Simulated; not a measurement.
# ZnS: biaxial against axial strain

The task, for ZnS: strain the cell in the xy plane and along z independently.

Computed with an electronic-structure code (DFT PBEsol, scalar-relativistic, plane waves, PAW, unless a step's input says otherwise).

### 1 The structure to begin with

Symmetry: F-43m, No. 216, cubic system. The conventional cell has a = 5.409 Å, b = 5.409 Å, c = 5.409 Å, α = 90.00°, β = 90.00°, γ = 90.00°. Around Zn (site symmetry -43m) lie 4 S at 2.34 Å. S (site symmetry -43m) is surrounded by 4 Zn at 2.34 Å.

Structure file:

```cif
data_structure
_symmetry_space_group_name_H-M 'P 1'
_symmetry_Int_Tables_number 1
_cell_length_a 3.8250
_cell_length_b 3.8250
_cell_length_c 3.8250
_cell_angle_alpha 60.000
_cell_angle_beta 60.000
_cell_angle_gamma 60.000
_cell_volume 39.57
loop_
_atom_site_label
_atom_site_type_symbol
_atom_site_fract_x
_atom_site_fract_y
_atom_site_fract_z
_atom_site_occupancy
Zn1 Zn 0.00000 0.00000 0.00000 1
S1 S 0.75000 0.75000 0.75000 1
```

The cell is taken as given, not relaxed at this level.

### 2 Zero of energy

Reference values: F = -4167.4325 eV; pressure -2.18 GPa; largest force 0.000 eV/Å; gap on the mesh 1.96 eV. It was computed beforehand with the settings of the runs below.

### 3 The scan: biaxial against axial strain

The cell is strained by p along both x and y and by q along z, with fractional coordinates fixed.

### 4 Point p = -0.030, q = -0.030

Input file input.yaml:

```yaml
crystal:
  lattice:
    - [0.0, 2.6235105, 2.6235105]
    - [2.6235105, 0.0, 2.6235105]
    - [2.6235105, 2.6235105, 0.0]
  atoms:
    - { symbol: Zn, position: [0.0, 0.0, 0.0] }
    - { symbol: S, position: [0.75, 0.75, 0.75] }
basis:
  ecutwfc: 420
kpoints:
  mp_grid: { grid: [10, 10, 10] }
hamiltonian:
  xc: pbesol
scf:
  occupations: { method: gaussian, width: 0.05 }
output:
  forces: true
  stress: true
  eigenvalues: true
```

The log of the run, cut to the lines that bear on the results:

```text
Warning: RAYON_NUM_THREADS=1 ignored (pool sized by the plan → 1); use --threads N
[...]
Pseudopotentials: kind: paw
Pseudopotential: Zn, paw, valence charge 12, recommended cutoff 420 eV (normal), Zn.paw
Pseudopotential: S, paw, valence charge 6, recommended cutoff 420 eV (normal), S.paw
Functional definition: PBEsol
[...]
Crystal: 2 atoms, lattice volume = 36.114 Å³
Basis set: ecut = 420 eV, 725 PW (Γ), exchange–correlation on 50×50×50 points (8 copies of the dense FFT grid, shifted against one another)
Bands: 13, of which v1, the nominal top of the filled ones, is band 9 counted from 1 (8 counted from 0)
Symmetry: 24 space group operations
Space group: F-43m (ITA 216), of the structure as read, at distance tolerance 3.3e-5 Å
k-points: 47 of 1000 (time reversal used)
[...]
SCF iter   1: F=—  HF=-4167.406491 eV  |F-HF|=—  |Δ(HF+E_count)|=         —  Δρ=5.75e-3  dr2=1.26e-2  ethr=1.77e-3  ⟨swp⟩=5.6  Hψ=3675  notcnv=0
[...]
SCF iter   6: F=-4167.402267 eV  HF=-4167.402267 eV  |F-HF|=3.10e-9  |Δ(HF+E_count)|=   3.48e-7  Δρ=3.62e-6  dr2=2.07e-9  ethr=5.56e-10  ⟨swp⟩=5.0  Hψ=2968  notcnv=0
[...]
SCF converged after 6 iterations
Free energy (F): -4167.402267 eV
[...]
E sigma→0 (E₀):  -4167.402267 eV
Fermi energy:    8.075873 eV
[...]
--- Forces (eV/Å), atoms counted from 1 ---
  atom   1  Zn    -0.00000000     0.00000000    -0.00000000
  atom   2  S      0.00000000    -0.00000000    -0.00000000
[...]
--- Stress (GPa, compression-positive) ---
        5.610993      -0.000000      -0.000000
        0.000000       5.610993       0.000000
       -0.000000       0.000000       5.610993
  P = ⅓ Tr σ = 5.6110 GPa (56.110 kbar)
--- Band table (eV; the first three rows and the last of 47) ---
  k-point 0: bands = ["-6.9212", "0.1226", "0.1226", "0.1226", "0.7328", "0.7328", "6.8971", "6.8971", "6.8971", "9.2535", "13.0840", "13.0840", "13.0840"]
[...]
```

It took 4 s on 1 thread of an Arm CPU, shared host; peak memory 0.3 GiB.

### 5 p = -0.030, q = 0.000

input.yaml, as its differences from that of step 4:

```diff
@@ -2,4 +2,4 @@
   lattice:
-    - [0.0, 2.6235105, 2.6235105]
-    - [2.6235105, 0.0, 2.6235105]
+    - [0.0, 2.6235105, 2.70465]
+    - [2.6235105, 0.0, 2.70465]
     - [2.6235105, 2.6235105, 0.0]
```

The log of the run, cut to the lines that bear on the results:

```text
Warning: RAYON_NUM_THREADS=1 ignored (pool sized by the plan → 1); use --threads N
[...]
[... 4 set-up lines as earlier in the session ...]
[...]
Crystal: 2 atoms, lattice volume = 37.231 Å³
Basis set: ecut = 420 eV, 733 PW (Γ), exchange–correlation on 54×54×50 points (8 copies of the dense FFT grid, shifted against one another)
Bands: 13, of which v1, the nominal top of the filled ones, is band 9 counted from 1 (8 counted from 0)
Symmetry: 8 space group operations
Space group: I-4m2 (ITA 119), of the structure as read, at distance tolerance 3.3e-5 Å
k-points: 102 of 1000 (time reversal used)
[...]
SCF iter   1: F=—  HF=-4167.432075 eV  |F-HF|=—  |Δ(HF+E_count)|=         —  Δρ=5.65e-3  dr2=1.32e-2  ethr=1.77e-3  ⟨swp⟩=5.5  Hψ=7900  notcnv=0
[...]
SCF iter   6: F=-4167.427798 eV  HF=-4167.427798 eV  |F-HF|=5.07e-9  |Δ(HF+E_count)|=   3.17e-7  Δρ=5.31e-6  dr2=5.74e-9  ethr=5.56e-10  ⟨swp⟩=5.8  Hψ=6644  notcnv=0
[...]
SCF converged after 6 iterations
Free energy (F): -4167.427798 eV
[...]
E sigma→0 (E₀):  -4167.427798 eV
Fermi energy:    7.594958 eV
[...]
--- Forces (eV/Å), atoms counted from 1 ---
  atom   1  Zn    -0.00000000     0.00000000    -0.00000000
  atom   2  S      0.00000000     0.00000000     0.00000000
[...]
--- Stress (GPa, compression-positive) ---
        3.078161      -0.000000       0.000000
        0.000000       3.078161       0.000000
       -0.000000       0.000000       1.752789
  P = ⅓ Tr σ = 2.6364 GPa (26.364 kbar)
--- Band table (eV; the first three rows and the last of 102) ---
  k-point 0: bands = ["-7.1119", "-0.1718", "-0.1516", "-0.1516", "0.4040", "0.4172", "6.3840", "6.5047", "6.5047", "8.6844", "12.6865", "12.6981", "12.6981"]
[...]
```

It took 8 s on 1 thread of an Arm CPU, shared host; peak memory 0.34 GiB.

### 6 Point p = -0.030, q = 0.030

input.yaml, as its differences from that of step 5:

```diff
@@ -2,4 +2,4 @@
   lattice:
-    - [0.0, 2.6235105, 2.70465]
-    - [2.6235105, 0.0, 2.70465]
+    - [0.0, 2.6235105, 2.7857895]
+    - [2.6235105, 0.0, 2.7857895]
     - [2.6235105, 2.6235105, 0.0]
```

The log of the run, cut to the lines that bear on the results:

```text
[...]
SCF converged after 6 iterations
Free energy (F): -4167.427352 eV
[...]
E sigma→0 (E₀):  -4167.427352 eV
Fermi energy:    7.139277 eV
[...]
--- Forces (eV/Å), atoms counted from 1 ---
  atom   1  Zn    -0.00000000     0.00000000     0.00000000
  atom   2  S      0.00000000     0.00000000    -0.00000000
[...]
--- Stress (GPa, compression-positive) ---
        1.001846       0.000000       0.000000
        0.000000       1.001846       0.000000
        0.000000       0.000000      -1.834921
  P = ⅓ Tr σ = 0.0563 GPa (0.563 kbar)
--- Band table (eV; the first three rows and the last of 102) ---
  k-point 0: bands = ["-7.2892", "-0.4521", "-0.4122", "-0.4122", "0.0903", "0.1128", "5.8920", "6.1384", "6.1384", "8.1393", "12.3271", "12.3429", "12.3429"]
[...]
```

It took 8.2 s on 1 thread of an Arm CPU, shared host; peak memory 0.34 GiB.

### 7 At p = 0.000, q = -0.030

input.yaml, as its differences from that of step 6:

```diff
@@ -2,5 +2,5 @@
   lattice:
-    - [0.0, 2.6235105, 2.7857895]
-    - [2.6235105, 0.0, 2.7857895]
-    - [2.6235105, 2.6235105, 0.0]
+    - [0.0, 2.70465, 2.6235105]
+    - [2.70465, 0.0, 2.6235105]
+    - [2.70465, 2.70465, 0.0]
   atoms:
```

The log of the run, cut to the lines that bear on the results:

```text
[...]
SCF converged after 6 iterations
Free energy (F): -4167.437459 eV
[...]
E sigma→0 (E₀):  -4167.437459 eV
Fermi energy:    7.127064 eV
[...]
--- Forces (eV/Å), atoms counted from 1 ---
  atom   1  Zn     0.00000000     0.00000000     0.00000000
  atom   2  S     -0.00000000     0.00000000    -0.00000000
[...]
--- Stress (GPa, compression-positive) ---
       -0.349598      -0.000000      -0.000000
       -0.000000      -0.349598      -0.000000
       -0.000000      -0.000000       0.862794
  P = ⅓ Tr σ = 0.0545 GPa (0.545 kbar)
--- Band table (eV; the first three rows and the last of 102) ---
  k-point 0: bands = ["-7.2998", "-0.4430", "-0.4430", "-0.4253", "0.0881", "0.0993", "6.0138", "6.0138", "6.1178", "8.1363", "12.3052", "12.3052", "12.3127"]
[...]
```

It took 7.9 s on 1 thread of an Arm CPU, shared host; peak memory 0.34 GiB.

### 8 Point p = 0.000, q = 0.030

input.yaml, as its differences from that of step 7:

```diff
@@ -2,4 +2,4 @@
   lattice:
-    - [0.0, 2.70465, 2.6235105]
-    - [2.70465, 0.0, 2.6235105]
+    - [0.0, 2.70465, 2.7857895]
+    - [2.70465, 0.0, 2.7857895]
     - [2.70465, 2.70465, 0.0]
```

The log of the run, cut to the lines that bear on the results:

```text
[...]
SCF converged after 6 iterations
Free energy (F): -4167.405703 eV
[...]
E sigma→0 (E₀):  -4167.405703 eV
Fermi energy:    6.205494 eV
[...]
--- Forces (eV/Å), atoms counted from 1 ---
  atom   1  Zn     0.00000000    -0.00000000     0.00000000
  atom   2  S     -0.00000000     0.00000000    -0.00000000
[...]
--- Stress (GPa, compression-positive) ---
       -3.647359      -0.000000       0.000000
       -0.000000      -3.647359      -0.000000
        0.000000      -0.000000      -5.012968
  P = ⅓ Tr σ = -4.1026 GPa (-41.026 kbar)
--- Band table (eV; the first three rows and the last of 102) ---
  k-point 0: bands = ["-7.6577", "-0.9889", "-0.9716", "-0.9716", "-0.5213", "-0.5135", "5.1979", "5.3066", "5.3066", "7.1034", "11.5727", "11.5739", "11.5739"]
[...]
```

Run time: 8.2 s. Hardware: 1 thread of an Arm CPU, shared host; peak memory 0.35 GiB.

### 9 Point p = 0.030, q = -0.030

input.yaml, as its differences from that of step 8:

```diff
@@ -2,5 +2,5 @@
   lattice:
-    - [0.0, 2.70465, 2.7857895]
-    - [2.70465, 0.0, 2.7857895]
-    - [2.70465, 2.70465, 0.0]
+    - [0.0, 2.7857895, 2.6235105]
+    - [2.7857895, 0.0, 2.6235105]
+    - [2.7857895, 2.7857895, 0.0]
   atoms:
```

The log of the run, cut to the lines that bear on the results:

```text
[...]
SCF converged after 6 iterations
Free energy (F): -4167.397448 eV
[...]
E sigma→0 (E₀):  -4167.397448 eV
Fermi energy:    6.254693 eV
[...]
--- Forces (eV/Å), atoms counted from 1 ---
  atom   1  Zn     0.00000000    -0.00000000     0.00000000
  atom   2  S     -0.00000000    -0.00000000    -0.00000000
[...]
--- Stress (GPa, compression-positive) ---
       -4.904543      -0.000000       0.000000
       -0.000000      -4.904543      -0.000000
        0.000000      -0.000000      -2.519495
  P = ⅓ Tr σ = -4.1095 GPa (-41.095 kbar)
--- Band table (eV; the first three rows and the last of 102) ---
  k-point 0: bands = ["-7.6475", "-0.9765", "-0.9765", "-0.9456", "-0.5174", "-0.5019", "5.2162", "5.2162", "5.4013", "7.1081", "11.6022", "11.6022", "11.6033"]
[...]
```

Run time: 7.9 s. Hardware: 1 thread of an Arm CPU, shared host; peak memory 0.35 GiB.

### 10 p = 0.030, q = 0.000

input.yaml, as its differences from that of step 9:

```diff
@@ -2,4 +2,4 @@
   lattice:
-    - [0.0, 2.7857895, 2.6235105]
-    - [2.7857895, 0.0, 2.6235105]
+    - [0.0, 2.7857895, 2.70465]
+    - [2.7857895, 0.0, 2.70465]
     - [2.7857895, 2.7857895, 0.0]
```

The log of the run, cut to the lines that bear on the results:

```text
[...]
SCF converged after 7 iterations
Free energy (F): -4167.368108 eV
[...]
E sigma→0 (E₀):  -4167.368108 eV
Fermi energy:    5.793804 eV
[...]
--- Forces (eV/Å), atoms counted from 1 ---
  atom   1  Zn    -0.00000000     0.00000000     0.00000000
  atom   2  S      0.00000000     0.00000000     0.00000000
[...]
--- Stress (GPa, compression-positive) ---
       -6.174020      -0.000000       0.000000
        0.000000      -6.174020       0.000000
        0.000000       0.000000      -4.919531
  P = ⅓ Tr σ = -5.7559 GPa (-57.559 kbar)
--- Band table (eV; the first three rows and the last of 102) ---
  k-point 0: bands = ["-7.8283", "-1.2438", "-1.2438", "-1.2285", "-0.8148", "-0.8084", "4.8751", "4.8751", "4.9698", "6.6179", "11.2237", "11.2259", "11.2259"]
[...]
```

It took 9.1 s on 1 thread of an Arm CPU, shared host; peak memory 0.35 GiB.

### 11 Point p = 0.030, q = 0.030

input.yaml, as its differences from that of step 10:

```diff
@@ -2,4 +2,4 @@
   lattice:
-    - [0.0, 2.7857895, 2.70465]
-    - [2.7857895, 0.0, 2.70465]
+    - [0.0, 2.7857895, 2.7857895]
+    - [2.7857895, 0.0, 2.7857895]
     - [2.7857895, 2.7857895, 0.0]
```

The log of the run, cut to the lines that bear on the results:

```text
Warning: RAYON_NUM_THREADS=1 ignored (pool sized by the plan → 1); use --threads N
[...]
[... 4 set-up lines as earlier in the session ...]
[...]
Crystal: 2 atoms, lattice volume = 43.239 Å³
Basis set: ecut = 420 eV, 869 PW (Γ), exchange–correlation on 54×54×54 points (8 copies of the dense FFT grid, shifted against one another)
Bands: 13, of which v1, the nominal top of the filled ones, is band 9 counted from 1 (8 counted from 0)
[... 1 set-up line as earlier in the session ...]
Space group: F-43m (ITA 216), of the structure as read, at distance tolerance 3.5e-5 Å
k-points: 47 of 1000 (time reversal used)
[...]
SCF iter   1: F=—  HF=-4167.325183 eV  |F-HF|=—  |Δ(HF+E_count)|=         —  Δρ=5.19e-3  dr2=1.55e-2  ethr=1.77e-3  ⟨swp⟩=5.2  Hψ=3514  notcnv=0
[...]
SCF iter   6: F=-4167.320510 eV  HF=-4167.320510 eV  |F-HF|=1.33e-7  |Δ(HF+E_count)|=   1.54e-6  Δρ=1.82e-5  dr2=8.53e-8  ethr=5.56e-10  ⟨swp⟩=3.3  Hψ=2705  notcnv=0
[...]
SCF converged after 6 iterations
Free energy (F): -4167.320510 eV
[...]
E sigma→0 (E₀):  -4167.320510 eV
Fermi energy:    5.354388 eV
[...]
--- Forces (eV/Å), atoms counted from 1 ---
  atom   1  Zn    -0.00000000     0.00000000     0.00000000
  atom   2  S      0.00000000    -0.00000000     0.00000000
[...]
--- Stress (GPa, compression-positive) ---
       -7.165734       0.000000       0.000000
        0.000000      -7.165734       0.000000
       -0.000000       0.000000      -7.165734
  P = ⅓ Tr σ = -7.1657 GPa (-71.657 kbar)
--- Band table (eV; the first three rows and the last of 47) ---
  k-point 0: bands = ["-7.9969", "-1.4981", "-1.4981", "-1.4981", "-1.1013", "-1.1013", "4.5565", "4.5565", "4.5565", "6.1506", "10.8796", "10.8796", "10.8796"]
[...]
```

It took 4.3 s on 1 thread of an Arm CPU, shared host; peak memory 0.31 GiB.

[end of part 1 of 2]
